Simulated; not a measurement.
**CH6OSSi: trial inputs and their diagnosis**

Aim: try 4 inputs for CH6OSSi as typed, read how each ends, and find what has to change.

Method: the settings change from run to run; program: unnamed code, Gaussian basis.

## (1) The geometry

The structure was relaxed beforehand with PBE0-D4 in a triple-zeta def2 set.

10 atoms, charge 0, spin multiplicity 1.

Atoms are counted from 1 here; the program's logs count them from 0.

Bond lengths: O1–Si2 1.643 Å, O1–H5 0.962 Å, Si2–C3 1.876 Å, Si2–H6 1.484 Å, Si2–H7 1.491 Å, C3–S4 1.818 Å, C3–H8 1.093 Å, C3–H9 1.092 Å, S4–H10 1.344 Å. Angles: Si2–O1–H5 114.2°, O1–Si2–C3 109.5°, O1–Si2–H6 106.5°, O1–Si2–H7 112.0°, C3–Si2–H6 112.3°, C3–Si2–H7 106.8°, H6–Si2–H7 109.8°, Si2–C3–S4 108.8°, Si2–C3–H8 109.8°, Si2–C3–H9 114.3°, S4–C3–H8 105.1°, S4–C3–H9 110.7°, H8–C3–H9 107.7°, C3–S4–H10 97.1°.

## (2) Input 1

in.yaml

```yaml
crystal:
  periodic: [false, false, false]
  atoms:
    - {symbol: O, position_ang: [-1.785029, 0.553125, -0.514599]}
    - {symbol: Si, position_ang: [-0.488246, 0.755297, 0.474239]}
    - {symbol: C, position_ang: [0.558151, -0.801355, 0.463128]}
    - {symbol: S, position_ang: [1.000242, -1.196509, -1.255805]}
    - {symbol: H, position_ang: [-1.577377, 0.137043, -1.356555]}
    - {symbol: H, position_ang: [-1.030275, 1.059147, 1.821417]}
    - {symbol: H, position_ang: [0.392374, 1.870230, 0.021397]}
    - {symbol: H, position_ang: [-0.037628, -1.651285, 0.806188]}
    - {symbol: H, position_ang: [1.450936, -0.748013, 1.089056]}
    - {symbol: H, position_ang: [1.599852, -0.028881, -1.545564]}
basis:
  gaussian: {orbitals: aug-cc-pVTZ, point_charges: [{charge: 1.00, position_ang: [4.465, 0.458, 0.746]}]}
hamiltonian: {xc: {name: rPW86-PBE}}
accuracy: high
output: {forces: true}
```

Command:

```console
> dft run in.yaml --threads 2 --pin off --events-out ev --progress --plain --max-ram 4352MiB
```

The log of the run:

```text
Functional definition: rPW86-PBE
  name "rPW86-PBE"
  cite "Murray, Lee & Langreth, J. Chem. Theory Comput. 5, 2754 (2009) doi:10.1021/ct900365q"
  cite "Perdew, Burke & Ernzerhof, Phys. Rev. Lett. 77, 3865 (1996) doi:10.1103/PhysRevLett.77.3865"
  parent pbe
  exchange = rpw86_x
  correlation = pbe_c
5068 factors; integrals over basis functions are off by at most 3.4e-9 eV
Error: with its mean field the run needs 4.45 GiB of memory, and 4.25 GiB are given
refused for memory
```

It took 30 s on 2 threads of AMD EPYC 7B13, shared host; peak memory 2.5 GiB.

What is wrong: Its message: «with its mean field the run needs 4.45 GiB of memory, and 4.25 GiB are given» The memory limit is under what the program plans for this job. It asks for 4.45 GiB, and 4.25 GiB are there. 

## (3) Input 2

in.yaml

```yaml
crystal:
  periodic: [false, false, false]
  atoms:
    - {symbol: O, position_ang: [-1.785029, 0.553125, -0.514599]}
    - {symbol: Si, position_ang: [-0.488246, 0.755297, 0.474239]}
    - {symbol: C, position_ang: [0.558151, -0.801355, 0.463128]}
    - {symbol: S, position_ang: [1.000242, -1.196509, -1.255805]}
    - {symbol: H, position_ang: [-1.577377, 0.137043, -1.356555]}
    - {symbol: H, position_ang: [-1.030275, 1.059147, 1.821417]}
    - {symbol: H, position_ang: [0.392374, 1.870230, 0.021397]}
    - {symbol: H, position_ang: [-0.037628, -1.651285, 0.806188]}
    - {symbol: H, position_ang: [1.450936, -0.748013, 1.089056]}
    - {symbol: H, position_ang: [1.599852, -0.028881, -1.545564]}
basis:
  gaussian: {orbitals: aug-pcseg-2}
hamiltonian: {xc: {name: wB97M-V}, dispersion: rvv10}
accuracy: high
output: {forces: true}
```

The command is unchanged.

The log of the run:

```text
Error: invalid value for `hamiltonian.dispersion`: this functional's text states its nonlocal part
```

It took 0.05 s on 2 threads of AMD EPYC 7B13, shared host.

What is wrong: The program refused the input. The dispersion term doesn't go with the functional. To mend it, leave the dispersion key out, since this functional holds its own nonlocal correlation.

## (4) Input 3

in.yaml

```yaml
crystal:
  periodic: [false, false, false]
  atoms:
    - {symbol: O, position_ang: [-1.071017, 0.387188, -0.308760]}
    - {symbol: Si, position_ang: [-0.292948, 0.528708, 0.331967]}
    - {symbol: C, position_ang: [0.390705, -0.480813, 0.324189]}
    - {symbol: S, position_ang: [0.700170, -0.837556, -0.753483]}
    - {symbol: H, position_ang: [-1.104164, 0.082226, -0.813933]}
    - {symbol: H, position_ang: [-0.721193, 0.741403, 1.092850]}
    - {symbol: H, position_ang: [0.274662, 1.309161, 0.012838]}
    - {symbol: H, position_ang: [-0.026340, -1.155900, 0.564332]}
    - {symbol: H, position_ang: [1.015655, -0.523609, 0.762339]}
    - {symbol: H, position_ang: [1.119897, -0.020217, -0.927338]}
basis:
  gaussian: {orbitals: cc-pVTZ-DK, fitting: {mean_field: cc-pVTZ-jkfit}}
hamiltonian: {xc: {name: revPBE0}}
scf: {lower_state_search: light}
```

Launched as before.

The log of the run:

```text
Functional definition: revPBE0
  name "revPBE0"
  cite "Zhang & Yang, Phys. Rev. Lett. 80, 890 (1998) doi:10.1103/PhysRevLett.80.890"
  cite "Adamo & Barone, J. Chem. Phys. 110, 6158 (1999) doi:10.1063/1.478522"
  cite "Perdew, Burke & Ernzerhof, Phys. Rev. Lett. 77, 3865 (1996) doi:10.1103/PhysRevLett.77.3865"
  parameter a = 0.25
  parameter kappa = 1.245
  parameter beta = 0.06672455060314922
  exchange = (1 - a)*pbe_x(kappa = kappa, mu = beta*pi^2/3) + a*exact_x
  correlation = pbe_c(beta = beta)
580 factors; integrals over basis functions are off by at most 6.1e-1 eV
mean field evaluation 1: about -21822.8703 eV, gradient 1.4e2 eV
mean field evaluation 2: about -21751.2258 eV, gradient 2.2e2 eV
mean field evaluation 4: about -21852.2518 eV, gradient 1.1e1 eV
mean field evaluation 8: about -21852.4721 eV, gradient 2.5e-1 eV
mean field evaluation 16: about -21852.4722 eV, gradient 5.3e-5 eV
mean field -21852.47215200 eV, -803.0635394484 hartree, gradient 5.3e-5 eV, S^2 0.000000; 0 other end points of the search recorded, 0 dependent functions left out
reference -21852.47218086 eV, -803.0635405090 hartree; 25, 25 occupied and 187, 187 virtual orbitals, 580 factors
Total energy: -21852.47218086 eV, -803.0635405090 hartree
Relativity: scalar
```

Wall time 3 s (2 threads of AMD EPYC 7B13, shared host).

What is wrong: It ended without an error, which proves nothing about the input. The geometry is squeezed well below its size. The shortest distance is 0.59 Å (O1–H5), against 0.96 Å in the relaxed molecule. Its energy is no property of the relaxed molecule. Fix: use the relaxed coordinates.

## (5) Input 4

in.yaml

```yaml
crystal:
  periodic: [false, false, false]
  atoms:
    - {symbol: O, position_ang: [-1.785029, 0.553125, -0.514599]}
    - {symbol: Si, position_ang: [-0.488246, 0.755297, 0.474239]}
    - {symbol: C, position_ang: [0.558151, -0.801355, 0.463128]}
    - {symbol: S, position_ang: [1.000242, -1.196509, -1.255805]}
    - {symbol: H, position_ang: [-1.577377, 0.137043, -1.356555]}
    - {symbol: H, position_ang: [-1.030275, 1.059147, 1.821417]}
    - {symbol: H, position_ang: [0.392374, 1.870230, 0.021397]}
    - {symbol: H, position_ang: [-0.037628, -1.651285, 0.806188]}
    - {symbol: H, position_ang: [1.450936, -0.748013, 1.089056]}
    - {symbol: H, position_ang: [1.599852, -0.028881, -1.545564]}
basis:
  gaussian: {orbitals: def2-SVP, nuclear_model: gaussian}
magnetization: {spin_polarized: true, initial_magnetization: 2}
hamiltonian: {xc: {name: B97M-V}}
smearing: {width: 0.1}
output: {forces: true}
```

The command is unchanged.

The log of the run:

```text
Error: YAML parse error: error: line 18 column 1: unknown field `smearing`, expected one of crystal, accuracy, basis, kpoints, hamiltonian, magnetization, projection, total_charge, correlation, batch, efield, external_charges, scf, relax, neb, saddle, md, ramp, phonons, dielectric, real_time, elastic, magnetic_configurations, gw, evaluate, workflow, output, checkpoint, execution
  --> <input>:18:1
   |
16 | magnetization: {spin_polarized: true, initial_magnetization: 2}
17 | hamiltonian: {xc: {name: B97M-V}}
18 | smearing: {width: 0.1}
   | ^ unknown field `smearing`, expected one of crystal, accuracy, basis, kpoints, hamiltonian, magnetization, projection, total_charge, correlation, batch, efield, external_charges, scf, relax, neb, saddle, md, ramp, phonons, dielectric, real_time, elastic, magnetic_configurations, gw, evaluate, workflow, output, checkpoint, execution
19 | output: {forces: true}
   |
```

It took 0.05 s on 2 threads of AMD EPYC 7B13, shared host.

**Diagnosis.** The program refused the input. The input holds a key that doesn't belong there. It also asks for charge 0 and multiplicity 3, another species or state than the molecule above. To mend it, remove the key, or spell it as the input reference has it, and set charge and spin to those of the species named.

## (6) How the tries ended

| input | level | ended | cause | time |
| --- | --- | --- | --- | --- |
| 1 | rPW86-PBE/aug-cc-pVTZ | refused | the memory limit is under what the program plans for this job | 30 s |
| 2 | wB97M-V/aug-pcseg-2 | refused | the dispersion term doesn't go with the functional | 0.05 s |
| 3 | revPBE0/cc-pVTZ-DK | converged | the geometry is squeezed well below its size | 3 s |
| 4 | B97M-V/def2-SVP | refused | the input holds a key that doesn't belong there | 0.05 s |

3 refused, 1 converged. The dangerous case is the input that converges on a wrong geometry, charge, spin, basis or grid: often only a look at the input shows it.
